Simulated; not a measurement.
# Sr: short molecular dynamics

The task, for Sr: follow short trajectories in a supercell.

Computed with an electronic-structure code (DFT PBE, scalar-relativistic, plane waves, PAW, unless a step's input says otherwise).

## 1. The system as given

The structure is cubic, space group Fm-3m (No. 225). Conventional cell: a = 6.085 Å, b = 6.085 Å, c = 6.085 Å, α = 90.00°, β = 90.00°, γ = 90.00°. Around Sr (site symmetry m-3m) lie 12 Sr at 4.30 Å.

Coordinates:

```xyz
1
Lattice="0.0000 3.0423 3.0423 3.0423 0.0000 3.0423 3.0423 3.0423 0.0000" Properties=species:S:1:pos:R:3 pbc="T T T"
Sr    0.0000    0.0000    0.0000
```

Source of the structure: the Crystallography Open Database.

## 2. Probe: one point at the start

input.yaml reads:

```yaml
crystal:
  lattice:
    - [0.0, 3.04235, 3.04235]
    - [3.04235, 0.0, 3.04235]
    - [3.04235, 3.04235, 0.0]
  atoms:
    - { symbol: Sr, position: [0.0, 0.0, 0.0] }
basis:
  ecutwfc: 420
kpoints:
  mp_grid: { grid: [6, 6, 6] }
hamiltonian:
  xc: pbe
scf:
  occupations: { method: gaussian, width: 0.1 }
output:
  forces: true
  stress: true
  eigenvalues: true
```

Started as:

```bash
$ dft run input.yaml --threads 4 --pin off --max-ram 5120MiB --backend cpu --events-out ev --progress --plain --runs-dir out
```

The log of the run:

```text
[... 29 lines left out ...]
SCF 1 converged in 6 iterations: F = -3544.200874 eV  dr2 = 1.06e-10
SCF converged after 6 iterations
Free energy (F): -3544.200874 eV
Harris-Foulkes:  -3544.200874 eV  (|F-HF|=3.37e-11)
Internal energy: -3544.186989 eV  (E = F + TS)
E sigma→0 (E₀):  -3544.193931 eV
Entropy (-TS):   -0.013885 eV (-13.885 meV/atom)
Fermi energy:    4.905165 eV
--- Per-component energies (eV) ---
  E_band       = -138.151081
  E_kinetic    = 241.298677
  E_local      = -777.432016  (includes V_loc(G=0)·N_el)
  E_nonlocal   = 202.797609
  E_hartree    = 197.510458
  E_xc         = -171.142415
  E_vxc        = -159.134340  (∫ρ·V_xc dr)
  E_paw        = -2694.707851  (= ΣΔE_a)
  E_vpaw       = -40.701752  (= ΣTr[D̂ρ^β])
  E_aug_tail   = -0.000001  (compensation charges beyond the density's cutoff)
  E_ewald      = -542.511450
  E_smearing   = -0.013885  (= −TS)
  E_closure    = -0.000000  (closes the sum)
  Σ components = -3544.200874   (vs F -3544.200874, Δ=0.00e0)
--- Forces (eV/Å), atoms counted from 1 ---
  atom   1  Sr    -0.00000000    -0.00000000     0.00000000
  max |Σ_I F_I| component: 1.36e-31 eV/Å
--- Stress (GPa, compression-positive) ---
       -0.298422      -0.000000       0.000000
       -0.000000      -0.298422      -0.000000
        0.000000       0.000000      -0.298422
  P = ⅓ Tr σ = -0.2984 GPa (-2.984 kbar)
--- Band table (eV; the first three rows and the last of 16) ---
  k-point 0: bands = ["-31.7169", "-13.6110", "-13.6110", "-13.6110", "1.2999", "7.2372", "7.2372", "7.2372", "8.6696"]
  k-point 1: bands = ["-31.7138", "-13.6570", "-13.6173", "-13.6173", "1.7270", "6.6527", "7.3882", "7.3882", "8.5004"]
  k-point 2: bands = ["-31.7076", "-13.7471", "-13.6297", "-13.6297", "2.8368", "5.6726", "7.2545", "7.2545", "9.0037"]
  k-point 15: bands = ["-31.7004", "-13.7550", "-13.7031", "-13.6782", "4.7576", "5.3923", "5.6965", "7.5994", "9.9816"]
```

Run time: 0.26 s. Hardware: 4 threads of Intel Xeon Platinum 8488C (Sapphire Rapids), shared host; peak memory 0.34 GiB.

The cell is taken as given, not relaxed at this level.

## 3. Reference: the perfect supercell

input.yaml reads:

```yaml
crystal:
  lattice:
    - [-6.0847, 6.0847, -6.0847]
    - [6.0847, -6.0847, -6.0847]
    - [-6.0847, -6.0847, 6.0847]
  atoms:
    - { symbol: Sr, position: [0.25, 0.75, 0.0] }
    - { symbol: Sr, position: [0.0, 0.75, 0.25] }
    - { symbol: Sr, position: [0.75, 0.75, 0.5] }
    - { symbol: Sr, position: [0.5, 0.5, 0.0] }
    - { symbol: Sr, position: [0.5, 0.75, 0.75] }
    - { symbol: Sr, position: [0.25, 0.5, 0.25] }
    - { symbol: Sr, position: [0.0, 0.5, 0.5] }
    - { symbol: Sr, position: [0.75, 0.25, 0.0] }
    - { symbol: Sr, position: [0.75, 0.5, 0.75] }
    - { symbol: Sr, position: [0.5, 0.25, 0.25] }
    - { symbol: Sr, position: [0.25, 0.25, 0.5] }
    - { symbol: Sr, position: [0.0, 0.0, 0.0] }
    - { symbol: Sr, position: [0.0, 0.25, 0.75] }
    - { symbol: Sr, position: [0.75, 0.0, 0.25] }
    - { symbol: Sr, position: [0.5, 0.0, 0.5] }
    - { symbol: Sr, position: [0.25, 0.0, 0.75] }
  symmetry: { detect: false }
basis:
  ecutwfc: 420
kpoints:
  mp_grid: { grid: [2, 2, 2], shift: [0.5, 0.5, 0.5] }
hamiltonian:
  xc: pbe
scf:
  occupations: { method: gaussian, width: 0.1 }
output:
  forces: true
  stress: true
  eigenvalues: true
```

Started as:

```bash
$ dft run input.yaml --threads 4 --pin off --max-ram 5120MiB --backend cpu --events-out ev --progress --plain --runs-dir out
```

The log of the run, shortened:

```text
Warning: RAYON_NUM_THREADS=4 ignored (pool sized by the plan → 4); use --threads N
[...]
Pseudopotentials: kind: paw
Pseudopotential: Sr, paw, valence charge 10, recommended cutoff 420 eV (normal), Sr.paw
Functional definition: PBE
[...]
Crystal: 16 atoms, lattice volume = 901.109 Å³
Basis set: ecut = 420 eV, 17549 PW (Γ), exchange–correlation on 144×144×144 points (8 copies of the dense FFT grid, shifted against one another)
Bands: 96, of which v1, the nominal top of the filled ones, is band 80 counted from 1 (79 counted from 0)
Symmetry: 1 space group operations
k-points: 4 of 8 (time reversal used)
[...]
SCF iter   1: F=—  HF=-56708.105306 eV  |F-HF|=—  |Δ(HF+E_count)|=         —  Δρ=1.19e-3  dr2=2.36e-2  ethr=1.77e-3  ⟨swp⟩=14.0  Hψ=1970  notcnv=0
[...]
SCF iter   7: F=-56708.095097 eV  HF=-56708.095097 eV  |F-HF|=3.64e-10  |Δ(HF+E_count)|=   2.71e-8  Δρ=4.56e-7  dr2=3.25e-9  ethr=6.25e-11  ⟨swp⟩=12.5  Hψ=2037  notcnv=0
[...]
SCF converged after 7 iterations
Free energy (F): -56708.095097 eV
[...]
E sigma→0 (E₀):  -56708.095092 eV
Entropy (-TS):   -0.000010 eV (-0.001 meV/atom)
Fermi energy:    4.890045 eV
[...]
--- Forces (eV/Å), atoms counted from 1 ---
  atom   1  Sr     0.00000070    -0.00000034    -0.00000121
  atom   2  Sr    -0.00000011    -0.00000020    -0.00000048
  atom   3  Sr    -0.00000061     0.00000008    -0.00000018
  atom   4  Sr     0.00000040     0.00000037    -0.00000111
  atom   5  Sr    -0.00000035    -0.00000082     0.00000015
  atom   6  Sr    -0.00000010    -0.00000110     0.00000118
  atom   7  Sr    -0.00000068    -0.00000001    -0.00000041
  atom   8  Sr    -0.00000057     0.00000036     0.00000048
[...]
--- Stress (GPa, compression-positive) ---
       -0.260346      -0.000003       0.000003
       -0.000003      -0.260347      -0.000004
        0.000003      -0.000004      -0.260349
  P = ⅓ Tr σ = -0.2603 GPa (-2.603 kbar)
--- Band table (eV) ---
[...]
```

Run time: 5.7 s. Hardware: 4 threads of Intel Xeon Platinum 8488C (Sapphire Rapids), shared host; peak memory 1.7 GiB.

## 4. The perfect supercell under the smearing of the next run

Edit input.yaml of step 3 so:

```diff
@@ -22,3 +22,2 @@
     - { symbol: Sr, position: [0.25, 0.0, 0.75] }
-  symmetry: { detect: false }
 basis:
@@ -30,3 +29,3 @@
 scf:
-  occupations: { method: gaussian, width: 0.1 }
+  occupations: { method: fermi_dirac, width: 0.05 }
 output:
```

Started as:

```bash
$ dft run input.yaml --threads 4 --pin off --max-ram 5120MiB --backend cpu --events-out ev --progress --plain --runs-dir out
```

The log of the run, shortened:

```text
[...]
SCF converged after 6 iterations
Free energy (F): -56708.096446 eV
[...]
E sigma→0 (E₀):  -56708.091268 eV
Entropy (-TS):   -0.010356 eV (-0.647 meV/atom)
Fermi energy:    4.882536 eV
[...]
--- Forces (eV/Å), atoms counted from 1 ---
  atom   1  Sr     0.00000000    -0.00000000    -0.00000000
  atom   2  Sr     0.00000000    -0.00000000     0.00000000
  atom   3  Sr    -0.00000000    -0.00000000     0.00000000
  atom   4  Sr    -0.00000000    -0.00000000     0.00000000
  atom   5  Sr     0.00000000    -0.00000000    -0.00000000
  atom   6  Sr    -0.00000000    -0.00000000     0.00000000
  atom   7  Sr    -0.00000000    -0.00000000    -0.00000000
  atom   8  Sr    -0.00000000     0.00000000    -0.00000000
[...]
--- Stress (GPa, compression-positive) ---
       -0.259232      -0.000000      -0.000000
        0.000000      -0.259232      -0.000000
       -0.000000       0.000000      -0.259232
  P = ⅓ Tr σ = -0.2592 GPa (-2.592 kbar)
--- Band table (eV) ---
[...]
```

Wall time 3.1 s (4 threads of Intel Xeon Platinum 8488C (Sapphire Rapids), shared host); peak memory 1.2 GiB.

## 5. Dynamics at 200 K

18 steps of 6 fs with a Langevin thermostat, velocities drawn for 200 K, at 1.00 times the reference volume.

Edit input.yaml of step 4 so:

```diff
@@ -30,2 +30,4 @@
   occupations: { method: fermi_dirac, width: 0.05 }
+  lower_state_search: "off"
+  convergence: { dr2_threshold: 1.0e-07 }
 output:
@@ -33,2 +35,9 @@
   stress: true
-  eigenvalues: true
+md:
+  timestep: 6.0
+  n_steps: 18
+  ensemble: nvt_langevin
+  temperature: 200.0
+  initial_velocities: maxwell_boltzmann
+  seed: 15511
+  friction: 0.005
```

Started as:

```bash
$ dft run input.yaml --threads 4 --pin off --max-ram 5120MiB --backend cpu --events-out ev --progress --plain --runs-dir out
```

The log of the run, shortened:

```text
Warning: md: disabling space-group detection — thermal motion breaks the input geometry's symmetry, so no spatial operation reduces the k-mesh or symmetrises the density; time reversal is kept, so that k and −k are solved as one point where they differ and the mesh holds both, and exact [...]
Warning: output.stress: scf.convergence.dr2_threshold = 1e-7 eV (the SCF's general default) is looser than the 1.6e-9 eV advised for a printed stress (1e-10 eV for each atom of the cell: 16). What an SCF threshold leaves in a stress goes as its square root, and in the free energy as the [...]
Warning: RAYON_NUM_THREADS=4 ignored (pool sized by the plan → 4); use --threads N
[...]
[... 3 set-up lines as earlier in the session ...]
[...]
Crystal: 16 atoms, lattice volume = 901.109 Å³
Basis set: ecut = 420 eV, 17549 PW (Γ), exchange–correlation on 144×144×144 points (8 copies of the dense FFT grid, shifted against one another)
Bands: 96, of which v1, the nominal top of the filled ones, is band 80 counted from 1 (79 counted from 0)
[... 1 set-up line as earlier in the session ...]
k-points: 4 of 8 (time reversal used)
[...]
SCF iter   1: F=—  HF=-56708.106588 eV  |F-HF|=—  |Δ(HF+E_count)|=         —  Δρ=1.19e-3  dr2=2.35e-2  ethr=1.77e-3  ⟨swp⟩=14.5  Hψ=2041  notcnv=0
[...]
md step     0: t =     0.00 fs  T =   187.5 K  F+E_penalty+E_count = -56708.09644594 eV  E_kin = 0.387780 eV  P_inst = -0.2133 GPa  (7 SCF iters)
[...]
md step     5: t =    30.00 fs  T =   133.4 K  F+E_penalty+E_count = -56708.04002339 eV  E_kin = 0.275810 eV  P_inst = -0.2077 GPa  (4 SCF iters)
[...]
md step     6: t =    36.00 fs  T =   115.7 K  F+E_penalty+E_count = -56708.02128914 eV  E_kin = 0.239208 eV  P_inst = -0.2060 GPa  (4 SCF iters)
[...]
SCF iter   2: F=—  HF=-56708.000441 eV  |F-HF|=—  |Δ(HF+E_count)|=   5.38e-4  Δρ=1.77e-5  dr2=1.62e-5  ethr=4.05e-8  ⟨swp⟩=1.5  Hψ=446  notcnv=0
```

## 6. More of the same log: dynamics (nvt_langevin) at 200 K, volume x 1.0

The log, continued, shortened:

```text
SCF iter   3: F=—  HF=-56708.000439 eV  |F-HF|=—  |Δ(HF+E_count)|=   1.72e-6  Δρ=2.98e-6  dr2=3.45e-7  ethr=1.01e-8  ⟨swp⟩=2.0  Hψ=452  notcnv=0
[...]
md step     7: t =    42.00 fs  T =   120.8 K  F+E_penalty+E_count = -56708.00043913 eV  E_kin = 0.249865 eV  P_inst = -0.1979 GPa  (4 SCF iters)
[...]
md step    10: t =    60.00 fs  T =    82.7 K  F+E_penalty+E_count = -56707.93697385 eV  E_kin = 0.170952 eV  P_inst = -0.1875 GPa  (5 SCF iters)
[...]
md step    13: t =    78.00 fs  T =    78.1 K  F+E_penalty+E_count = -56707.89468002 eV  E_kin = 0.161521 eV  P_inst = -0.1774 GPa  (4 SCF iters)
[...]
md step    16: t =    96.00 fs  T =    86.9 K  F+E_penalty+E_count = -56707.86640002 eV  E_kin = 0.179675 eV  P_inst = -0.1692 GPa  (4 SCF iters)
[...]
SCF converged after 5 iterations
Free energy (F): -56707.856841 eV
[...]
E sigma→0 (E₀):  -56707.850761 eV
Entropy (-TS):   -0.012160 eV (-0.760 meV/atom)
Fermi energy:    4.878223 eV
[...]
--- Forces (eV/Å), atoms counted from 1 ---
  atom   1  Sr     0.04834177    -0.01981984    -0.01679003
  atom   2  Sr    -0.17018158    -0.05553057    -0.08629424
  atom   3  Sr    -0.14569921    -0.14506577     0.06862674
  atom   4  Sr    -0.09733742     0.07222642     0.19442659
  atom   5  Sr     0.10907514     0.20778182    -0.23906779
  atom   6  Sr    -0.03227356    -0.12566034     0.02669458
  atom   7  Sr     0.10380840    -0.26252326    -0.01737448
  atom   8  Sr     0.24211318    -0.18560145     0.03442564
[...]
--- Stress (GPa, compression-positive) ---
       -0.175385      -0.022427      -0.020387
       -0.022427      -0.213226      -0.000994
       -0.020387      -0.000994      -0.179211
  P = ⅓ Tr σ = -0.1893 GPa (-1.893 kbar)
--- MD trajectory: 18 steps, t = 0.0 → 108.0 fs ---
  final state: T = 92.9 K   F+E_penalty+E_count = -56707.85684062 eV   E_kin = 0.192153 eV
```

Run time: 83 s. Hardware: 4 threads of Intel Xeon Platinum 8488C (Sapphire Rapids), shared host; peak memory 1.9 GiB.

## 7. Traces and frames

Step by step (energy changes from step 0; pressure with its kinetic part):

```tsv
time (fs)	T (K)	potential (meV/atom)	pressure (GPa)
0.0	188	0.0	-0.2
6.0	190	0.2	-0.2
12.0	188	0.7	-0.2
18.0	165	1.4	-0.2
24.0	149	2.4	-0.2
30.0	133	3.5	-0.2
36.0	116	4.7	-0.2
42.0	121	6.0	-0.2
48.0	98	7.4	-0.2
54.0	105	8.7	-0.2
60.0	83	10.0	-0.2
66.0	82	11.0	-0.2
72.0	76	11.8	-0.2
78.0	78	12.6	-0.2
84.0	86	13.3	-0.2
90.0	83	14.0	-0.2
96.0	87	14.4	-0.2
102.0	83	14.7	-0.2
108.0	93	15.0	-0.2
```

Frames as positions (Å) and forces (eV/Å):

```xyz
16
Lattice="-6.085 6.085 -6.085 6.085 -6.085 -6.085 -6.085 -6.085 6.085" Properties=species:S:1:pos:R:3:forces:R:3 pbc="T T T" time_fs=72.0 T_K=76
Sr    3.024   -3.052   -6.065    0.057   -0.010   -0.151
Sr    3.124   -5.995   -3.047   -0.150   -0.104    0.050
Sr   -2.968   -3.001   -6.105   -0.162   -0.109    0.059
Sr    0.042   -0.038   -6.171   -0.087    0.096    0.114
Sr   -3.066   -6.208   -2.961    0.035    0.160   -0.177
Sr    0.017   -2.957   -3.102   -0.061   -0.062    0.082
Sr   -0.032   -5.959   -0.049    0.132   -0.281   -0.084
Sr   -3.159    3.109   -6.046    0.182   -0.073   -0.025
Sr   -6.191   -3.029   -3.062    0.300    0.005    0.055
Sr   -3.117    0.033   -3.048    0.110   -0.030   -0.027
Sr   -2.985   -3.129    0.034   -0.107    0.161   -0.173
Sr   -0.024    0.013    0.050    0.043    0.013   -0.110
Sr   -2.913   -6.195    2.986   -0.239    0.128    0.126
Sr   -6.223    2.922   -3.076    0.186    0.180    0.121
Sr   -5.978   -0.019    0.045   -0.155   -0.019    0.004
Sr   -5.967   -3.062    2.965   -0.085   -0.054    0.137
16
Lattice="-6.085 6.085 -6.085 6.085 -6.085 -6.085 -6.085 -6.085 6.085" Properties=species:S:1:pos:R:3:forces:R:3 pbc="T T T" time_fs=108.0 T_K=93
Sr    3.041   -3.052   -6.114    0.048   -0.020   -0.017
Sr    3.145   -5.998   -3.000   -0.170   -0.056   -0.086
Sr   -2.962   -2.981   -6.114   -0.146   -0.145    0.069
Sr    0.051   -0.007   -6.219   -0.097    0.072    0.194
Sr   -3.088   -6.238   -2.954    0.109    0.208   -0.239
Sr   -0.009   -2.894   -3.109   -0.032   -0.126    0.027
Sr   -0.013   -5.960   -0.111    0.104   -0.263   -0.017
Sr   -3.186    3.160   -6.084    0.242   -0.186    0.034
Sr   -6.151   -2.999   -3.091    0.251   -0.050    0.048
Sr   -3.169    0.051   -3.013    0.216   -0.036   -0.134
Sr   -2.968   -3.152    0.014   -0.092    0.183   -0.121
Sr    0.004   -0.009    0.076   -0.035    0.082   -0.125
Sr   -2.891   -6.222    3.022   -0.226    0.196    0.006
Sr   -6.187    2.912   -3.076    0.096    0.165    0.101
Sr   -5.966   -0.047    0.026   -0.164    0.028    0.110
Sr   -5.948   -3.091    2.939   -0.103   -0.054    0.152
```

## 8. Results

```
                                                quantity             value
               mean temperature, second half (200 K run)  86 K, spread 8 K
                  mean pressure, second half (200 K run)          -0.2 GPa
mean potential energy above the perfect cell (200 K run)       13 meV/atom
       mean square move, first to last frame (200 K run)        Sr 0.02 Å²
```

**Reading.** Over the second half of the 200 K run the temperature averages 86 K, with a standard deviation of 8 K. Among the stored frames no atom gets farther than 0.2 Å from its first place (drift of the whole removed), against a shortest distance of 4.30 Å, so within this short run the atoms stay near their sites. A harmonic crystal at 86 K would hold 10 meV/atom of potential energy; the run holds 13. The trajectories are far too short for converged averages.
